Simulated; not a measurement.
# CH₆ClO₂ScSi: a spread of methods and bases, part 2 of 2

Gaussian basis; the settings change from run to run. Earlier steps stand in the parts before.

**8. HSE06/6-31G**

Options: multiplicity 3, restricted open-shell orbitals, atoms shaken by 0.03 Å, a grid of angular degree 47, D3(BJ) with three-body dispersion.

in.yaml reads:

```yaml
crystal:
  periodic: [false, false, false]
  atoms:
    - {symbol: C, position_ang: [-2.313265, 1.560709, 0.709843]}
    - {symbol: O, position_ang: [-1.450257, 0.477969, 0.766245]}
    - {symbol: Sc, position_ang: [-0.350824, -1.000479, 0.783421]}
    - {symbol: Cl, position_ang: [-0.806254, -2.944380, 2.041582]}
    - {symbol: O, position_ang: [1.262402, -0.903642, -0.313461]}
    - {symbol: Si, position_ang: [2.496348, -0.788946, -1.258198]}
    - {symbol: H, position_ang: [-1.841609, 2.284364, -0.032515]}
    - {symbol: H, position_ang: [-3.305208, 1.322306, 0.338981]}
    - {symbol: H, position_ang: [-2.375725, 2.052012, 1.738987]}
    - {symbol: H, position_ang: [3.353672, -1.997865, -1.240855]}
    - {symbol: H, position_ang: [3.293312, 0.411932, -0.847385]}
    - {symbol: H, position_ang: [2.074497, -0.520069, -2.757311]}
basis:
  gaussian: {orbitals: 6-31G, final_grid: {core_spheres: 20, valence_spheres: 16, degree: 47}}
magnetization: {spin_polarized: false, initial_magnetization: 2}
hamiltonian: {xc: {name: HSE06}, dispersion: d3bjatm}
output: {forces: true}
```

Run with:

```bash
$ dft run in.yaml --threads 2 --pin off --events-out ev --progress --plain --max-ram 32768MiB --backend cpu
```

What it wrote:

```text
Functional definition: HSE06
  name "HSE06"
  cite "Heyd, Scuseria & Ernzerhof, J. Chem. Phys. 118, 8207 (2003) doi:10.1063/1.1564060"
  cite "Krukau, Vydrov, Izmaylov & Scuseria, J. Chem. Phys. 125, 224106 (2006) doi:10.1063/1.2404663"
  cite "Heyd & Scuseria, J. Chem. Phys. 120, 7274 (2004) doi:10.1063/1.1668634"
  cite "Ernzerhof & Perdew, J. Chem. Phys. 109, 3313 (1998) doi:10.1063/1.476928"
  cite "Perdew, Burke & Ernzerhof, Phys. Rev. Lett. 77, 3865 (1996) doi:10.1103/PhysRevLett.77.3865"
  parent pbe
  parameter a = 0.25
  parameter omega = 0.11/bohr
  # The whole range is PBE's own exchange, as in plane waves. The composition of these papers is wPBEh.
  exchange = pbe_x - a*pbe_x_sr(omega) + a*exact_x_sr(omega)
  correlation = pbe_c
1150 factors; integrals over basis functions are off by at most 2.1e-4 eV
147 factors; integrals over basis functions are off by at most 1.6e-6 eV
mean field evaluation 1: about -46293.0266 eV, gradient 7.7e1 eV
mean field evaluation 2: about -46293.2298 eV, gradient 7.7e1 eV
mean field evaluation 4: about -46298.1200 eV, gradient 4.5e1 eV
mean field evaluation 8: about -46304.1069 eV, gradient 2.5e1 eV
mean field evaluation 16: about -46306.4613 eV, gradient 7.4e-1 eV
mean field evaluation 32: about -46306.4687 eV, gradient 2.5e-4 eV
mean field evaluation 64: about -46306.4539 eV, gradient 2.0e0 eV
mean field evaluation 96: about -46306.1734 eV, gradient 5.3e0 eV
mean field evaluation 128: about -46281.3608 eV, gradient 6.5e1 eV
mean field -46306.46868864 eV, -1701.7313366556 hartree, gradient 1.3e-5 eV, S^2 2.000000; 12 other end points of the search recorded, 0 dependent functions left out
the calculation of the forces begins
reference -46306.46877028 eV, -1701.7313396558 hartree; 41, 39 occupied and 53, 55 virtual orbitals, 1150 factors
Total energy: -46306.66606494 eV, -1701.7385901008 hartree
Atom 0 at    -2.313265     1.560709     0.709843 Å, force     0.703088     1.414498     0.774573 eV/Å
Atom 1 at    -1.450257     0.477969     0.766245 Å, force    -1.756705     1.884185    -0.142357 eV/Å
Atom 2 at    -0.350824    -1.000479     0.783421 Å, force     1.989624    -1.938820    -0.293163 eV/Å
Atom 3 at    -0.806254    -2.944380     2.041582 Å, force    -0.191396    -0.545283     0.395903 eV/Å
Atom 4 at     1.262402    -0.903642    -0.313461 Å, force    -4.986961    -0.481466     3.598235 eV/Å
Atom 5 at     2.496348    -0.788946    -1.258198 Å, force     3.954136     1.320071    -4.543576 eV/Å
Atom 6 at    -1.841609     2.284364    -0.032515 Å, force    -0.497376    -0.328192     0.771838 eV/Å
Atom 7 at    -3.305208     1.322306     0.338981 Å, force    -0.233347    -0.303898    -0.146919 eV/Å
Atom 8 at    -2.375725     2.052012     1.738987 Å, force     0.083504    -0.337213    -1.327923 eV/Å
Atom 9 at     3.353672    -1.997865    -1.240855 Å, force     0.323435    -0.442596     0.021137 eV/Å
Atom 10 at     3.293312     0.411932    -0.847385 Å, force     0.358245     0.070297     0.039060 eV/Å
Atom 11 at     2.074497    -0.520069    -2.757311 Å, force     0.253753    -0.311585     0.853193 eV/Å
Dipole moment:    -0.269560     1.041635    -0.359690 e Å
```

Run time: 50 s. Hardware: 2 threads of AMD EPYC 7R13, shared host.

Largest force 6.168 eV/Å, dipole 5.45 D.

**9. CCSD/def2-TZVP**

Options: charge -1, multiplicity 2, restricted open-shell orbitals, correlated electrons set to outside_noble_gas.

in.yaml reads:

```yaml
crystal:
  periodic: [false, false, false]
  atoms:
    - {symbol: C, position_ang: [-2.286176, 1.561080, 0.707011]}
    - {symbol: O, position_ang: [-1.488885, 0.424447, 0.768309]}
    - {symbol: Sc, position_ang: [-0.346032, -1.013530, 0.754825]}
    - {symbol: Cl, position_ang: [-0.797833, -2.901190, 2.030005]}
    - {symbol: O, position_ang: [1.194843, -0.915671, -0.318312]}
    - {symbol: Si, position_ang: [2.503787, -0.739699, -1.276687]}
    - {symbol: H, position_ang: [-1.868971, 2.295139, 0.008875]}
    - {symbol: H, position_ang: [-3.297273, 1.303601, 0.373862]}
    - {symbol: H, position_ang: [-2.363982, 2.029319, 1.694089]}
    - {symbol: H, position_ang: [3.344624, -1.966433, -1.243101]}
    - {symbol: H, position_ang: [3.324953, 0.413751, -0.816590]}
    - {symbol: H, position_ang: [2.080934, -0.490824, -2.682286]}
basis:
  gaussian: {orbitals: def2-TZVP}
total_charge: -1
magnetization: {spin_polarized: false, initial_magnetization: 1}
hamiltonian: {xc: {name: HF}}
correlation: {method: ccsd, electrons: outside_noble_gas}
```

Run with:

```bash
$ dft run in.yaml --threads 2 --pin off --events-out ev --progress --plain --max-ram 32768MiB --backend cuda --devices 0, --max-vram 18GiB
```

What it wrote:

```text
Functional definition: HF
  name "HF"
  cite "Fock, Z. Phys. 61, 126 (1930) doi:10.1007/BF01340294"
  parent pbe
  exchange = exact_x
  correlation = 0
1772 factors; integrals over basis functions are off by at most 1.2e-3 eV
mean field evaluation 1: about -46245.2984 eV, gradient 4.3e1 eV
mean field evaluation 2: about -46245.3162 eV, gradient 4.3e1 eV
mean field evaluation 4: about -46249.9751 eV, gradient 3.9e0 eV
mean field evaluation 8: about -46250.1129 eV, gradient 5.5e-1 eV
mean field evaluation 16: about -46245.2974 eV, gradient 4.3e1 eV
mean field evaluation 32: about -46247.3930 eV, gradient 3.2e-1 eV
mean field evaluation 64: about -46246.9520 eV, gradient 7.2e-1 eV
mean field -46250.12255863 eV, -1699.6606545705 hartree, gradient 3.0e-6 eV, S^2 0.750000; 1 other end points of the search recorded, 0 dependent functions left out
determinant -46250.12255863 eV, -1699.6606545705 hartree, with singles and doubles -46279.59244649 eV, -1700.7436529741 hartree
determinant -46247.40085895 eV, -1699.5606339523 hartree, with singles and doubles -46277.09908353 eV, -1700.6520235752 hartree
22 core orbitals not correlated: weight in the atoms' cores, before any rotation towards them, 0.947 or more for the frozen orbitals, at most 0.033 for the correlated occupied ones
reference -46250.12255863 eV, -1699.6606545705 hartree; 19, 18 occupied and 207, 208 virtual orbitals, 1772 factors
second order -27.92506936 eV of doubles, -0.00773517 eV of singles
cycle   1  -29.27069263 eV  change    -1.8e0 eV  update   3.6e-2
cycle   2  -29.33158443 eV  change   -6.1e-2 eV  update   9.6e-3
cycle   3  -29.32986522 eV  change    1.7e-3 eV  update   5.6e-3
cycle   4  -29.33261496 eV  change   -2.7e-3 eV  update   2.5e-3
cycle   5  -29.33326635 eV  change   -6.5e-4 eV  update   1.3e-3
cycle   6  -29.33398254 eV  change   -7.2e-4 eV  update   6.6e-4
cycle   7  -29.33401231 eV  change   -3.0e-5 eV  update   2.6e-4
cycle   8  -29.33410563 eV  change   -9.3e-5 eV  update   8.8e-5
cycle   9  -29.33407969 eV  change    2.6e-5 eV  update   3.2e-5
Total energy: -46279.45663832 eV, -1700.7386621159 hartree
```

Run time: 25 s. Hardware: 1 × H100 (card shared with other runs) with 2 threads of AMD EPYC 7R13, shared host; peak host memory 1.4 GiB.

T1 0.017.

**10. BCCD(T)/def2-SVPD**

Options: multiplicity 3, atoms shaken by 0.15 Å, finite nuclei, correlated electrons set to outside_noble_gas.

in.yaml reads:

```yaml
crystal:
  periodic: [false, false, false]
  atoms:
    - {symbol: C, position_ang: [-2.233810, 1.374030, 0.799235]}
    - {symbol: O, position_ang: [-1.514822, 0.328949, 0.691120]}
    - {symbol: Sc, position_ang: [-0.357097, -1.077801, 0.876109]}
    - {symbol: Cl, position_ang: [-0.772717, -2.920822, 1.821458]}
    - {symbol: O, position_ang: [1.188113, -0.975842, -0.064766]}
    - {symbol: Si, position_ang: [2.768321, -0.817269, -1.296014]}
    - {symbol: H, position_ang: [-1.887007, 2.586354, 0.053748]}
    - {symbol: H, position_ang: [-3.525090, 1.373124, 0.203943]}
    - {symbol: H, position_ang: [-2.121699, 2.127498, 1.988431]}
    - {symbol: H, position_ang: [3.410255, -1.953144, -1.146256]}
    - {symbol: H, position_ang: [3.165480, 0.503579, -0.846833]}
    - {symbol: H, position_ang: [2.145438, -0.560600, -2.593707]}
basis:
  gaussian: {orbitals: def2-SVPD, nuclear_model: gaussian}
magnetization: {spin_polarized: true, initial_magnetization: 2}
hamiltonian: {xc: {name: HF}}
correlation: {method: bccd_t, electrons: outside_noble_gas}
```

Launched as before.

What it wrote:

```text
Functional definition: HF
  name "HF"
  cite "Fock, Z. Phys. 61, 126 (1930) doi:10.1007/BF01340294"
  parent pbe
  exchange = exact_x
  correlation = 0
1965 factors; integrals over basis functions are off by at most 1.3e-3 eV
mean field evaluation 1: about -46213.8482 eV, gradient 4.4e1 eV
mean field evaluation 2: about -46213.9315 eV, gradient 4.4e1 eV
mean field evaluation 4: about -46222.3640 eV, gradient 1.3e1 eV
mean field evaluation 8: about -46223.7822 eV, gradient 9.3e-1 eV
mean field evaluation 16: about -46223.8964 eV, gradient 7.4e-2 eV
mean field evaluation 32: about -46213.8465 eV, gradient 4.4e1 eV
mean field evaluation 64: about -46223.4880 eV, gradient 2.3e0 eV
mean field evaluation 96: about -46224.0729 eV, gradient 7.3e-1 eV
mean field evaluation 128: about -46221.8520 eV, gradient 5.2e0 eV
mean field evaluation 160: about -46224.0995 eV, gradient 7.8e-2 eV
mean field evaluation 192: about -46220.6724 eV, gradient 4.3e0 eV
mean field evaluation 224: about -46217.3237 eV, gradient 2.4e1 eV
mean field evaluation 256: about -46223.8965 eV, gradient 4.5e-3 eV
mean field evaluation 288: about -46223.1966 eV, gradient 1.4e-1 eV
mean field evaluation 320: about -46223.6627 eV, gradient 1.1e0 eV
mean field evaluation 352: about -46222.0669 eV, gradient 2.8e0 eV
mean field evaluation 384: about -46221.5820 eV, gradient 5.4e0 eV
mean field evaluation 416: about -46222.2969 eV, gradient 3.2e0 eV
mean field evaluation 448: about -46223.4130 eV, gradient 1.3e0 eV
mean field evaluation 480: about -46223.4730 eV, gradient 8.5e-1 eV
mean field evaluation 512: about -46223.3191 eV, gradient 1.7e0 eV
mean field evaluation 544: about -46221.4323 eV, gradient 6.3e0 eV
mean field evaluation 576: about -46221.8838 eV, gradient 2.0e-1 eV
mean field evaluation 608: about -46221.9333 eV, gradient 8.4e-1 eV
mean field evaluation 640: about -46221.2431 eV, gradient 2.7e0 eV
mean field evaluation 672: about -46223.0323 eV, gradient 1.7e0 eV
mean field evaluation 704: about -46223.0558 eV, gradient 5.4e-1 eV
mean field -46224.10266155 eV, -1698.7044409900 hartree, gradient 2.2e-6 eV, S^2 2.010594; 23 other end points of the search recorded, 0 dependent functions left out
determinant -46224.10266155 eV, -1698.7044409900 hartree, with singles and doubles -46248.35464729 eV, -1699.5956850272 hartree
determinant -46223.89646017 eV, -1698.6968632288 hartree, with singles and doubles -46248.99807255 eV, -1699.6193304693 hartree
determinant -46223.86395630 eV, -1698.6956687339 hartree, with singles and doubles -46248.73205437 eV, -1699.6095544817 hartree
determinant -46223.68418018 eV, -1698.6890620832 hartree, with singles and doubles -46248.93733031 eV, -1699.6170982333 hartree
determinant -46223.19679279 eV, -1698.6711509269 hartree, with singles and doubles -46248.16068351 eV, -1699.5885569898 hartree
determinant -46223.17175717 eV, -1698.6702308848 hartree, with singles and doubles -46248.67615839 eV, -1699.6075003423 hartree
determinant -46222.07897091 eV, -1698.6300717306 hartree, with singles and doubles -46247.28074073 eV, -1699.5562196892 hartree
determinant -46222.03268708 eV, -1698.6283708310 hartree, with singles and doubles -46247.64994738 eV, -1699.5697877831 hartree
determinant -46222.03221924 eV, -1698.6283536383 hartree, with singles and doubles -46247.10239636 eV, -1699.5496656544 hartree
determinant -46221.66608051 eV, -1698.6148982880 hartree, with singles and doubles -46246.84273744 eV, -1699.5401233650 hartree
determinant -46224.10266155 eV, -1698.7044409900 hartree, with singles and doubles -46248.34054375 eV, -1699.5951667317 hartree
determinant -46223.89646017 eV, -1698.6968632288 hartree, with singles and doubles -46248.98068518 eV, -1699.6186914953 hartree
determinant -46223.86395630 eV, -1698.6956687339 hartree, with singles and doubles -46248.71860554 eV, -1699.6090602463 hartree
determinant -46223.68418018 eV, -1698.6890620832 hartree, with singles and doubles -46248.91565683 eV, -1699.6163017474 hartree
determinant -46224.10266155 eV, -1698.7044409900 hartree, with singles and doubles -46248.46721029 eV, -1699.5998216412 hartree
determinant -46223.89646017 eV, -1698.6968632288 hartree, with singles and doubles -46249.00092557 eV, -1699.6194353158 hartree
determinant -46223.86395630 eV, -1698.6956687339 hartree, with singles and doubles -46248.83880077 eV, -1699.6134773394 hartree
determinant -46223.68418018 eV, -1698.6890620832 hartree, with singles and doubles -46248.93771024 eV, -1699.6171121955 hartree
determinant -46223.17175717 eV, -1698.6702308848 hartree, with singles and doubles -46248.89203177 eV, -1699.6154335427 hartree
22 core orbitals not correlated: weight in the atoms' cores, before any rotation towards them, 0.719 or more for the frozen orbitals, at most 0.260 for the correlated occupied ones
reference -46223.89646017 eV, -1698.6968632288 hartree; 19, 17 occupied and 158, 160 virtual orbitals, 1965 factors
second order -23.44375082 eV of doubles, -0.00000000 eV of singles
cycle   1  -24.95747978 eV  change    1.5e-1 eV  update   3.7e-2
cycle   2  -24.99880784 eV  change   -4.1e-2 eV  update   1.5e-2
cycle   3  -25.00216697 eV  change   -3.4e-3 eV  update   8.0e-3
cycle   4  -24.99086108 eV  change    1.1e-2 eV  update   5.7e-3
cycle   5  -24.99364451 eV  change   -2.8e-3 eV  update   4.5e-3
cycle   6  -24.99478400 eV  change   -1.1e-3 eV  update   3.6e-3
cycle   7  -24.99367707 eV  change    1.1e-3 eV  update   3.1e-3
cycle   8  -24.99230518 eV  change    1.4e-3 eV  update   2.4e-3
cycle   9  -24.99049204 eV  change    1.8e-3 eV  update   1.7e-3
cycle  10  -24.99009217 eV  change    4.0e-4 eV  update   1.1e-3
cycle  11  -24.98885239 eV  change    1.2e-3 eV  update   7.1e-4
cycle  12  -24.98892078 eV  change   -6.8e-5 eV  update   5.1e-4
cycle  13  -24.98931003 eV  change   -3.9e-4 eV  update   3.6e-4
cycle  14  -24.98910466 eV  change    2.1e-4 eV  update   2.6e-4
cycle  15  -24.98887678 eV  change    2.3e-4 eV  update   1.9e-4
cycle  16  -24.98894326 eV  change   -6.6e-5 eV  update   1.2e-4
cycle  17  -24.98893091 eV  change    1.2e-5 eV  update   7.1e-5
cycle  18  -24.98888883 eV  change    4.2e-5 eV  update   4.7e-5
cycle  19  -24.98887076 eV  change    1.8e-5 eV  update   2.9e-5
perturbative correction -1.15560555 eV, -0.0424677206 hartree
Total energy: -46250.04093648 eV, -1699.6576550118 hartree
```

It took 90 s on 1 × H100 (card shared with other runs) with 2 threads of AMD EPYC 7R13, shared host; peak host memory 2.3 GiB.

⟨S²⟩ 2.104. The spin excess of 0.10 shows a contaminated determinant.

**11. The runs in one table**

| level | charge | multiplicity | geometry | functions | energy (eV) | time |
| --- | --- | --- | --- | --- | --- | --- |
| BLYP/cc-pVDZ | 0 | 3 | relaxed, point charge | 151 | -46332.057 | 7.5 s |
| SPW92/STO-3G | 0 | 1 | relaxed | 57 | -45661.314 | 2.3 s |
| BLYP/def2-SVPD | 0 | 1 | relaxed | 199 | -46322.372 | 18 s |
| r2SCAN50/def2-mTZVPP | -1 | 2 | relaxed, point charge | 184 | -46332.228 | 75 s |
| CCSD/def2-SVPD | 0 | 1 | relaxed | 199 | -46264.187 | 18 s |
| B2GP-PLYP/def2-mTZVP | 1 | 2 | scaled | 162 | -46293.394 | 7.2 min |
| HSE06/6-31G | 0 | 3 | shaken | 94 | -46306.666 | 50 s |
| CCSD/def2-TZVP | -1 | 2 | relaxed | 248 | -46279.457 | 25 s |
| BCCD(T)/def2-SVPD | 0 | 3 | shaken | 199 | -46250.041 | 90 s |

**12. Summary of results**

This closing draws on all 2 parts.

| quantity | value |
| --- | --- |
| runs | 9 |
| quickest | SPW92/STO-3G, 2.3 s |
| slowest | B2GP-PLYP/def2-mTZVP, 7.2 min |
| spread of total energies, same state and geometry | 661.1 eV |

In words: Run time spans a factor of 186, from SPW92/STO-3G to B2GP-PLYP/def2-mTZVP. The jobs differ in tasks and options as well as level. The totals spread over 661 eV; they can't be compared across methods or bases. At the PBE0-D4/def2-TZVP geometry and in the same state, runs without warnings or point charges leave forces up to 3.31 eV/Å (SPW92/STO-3G).
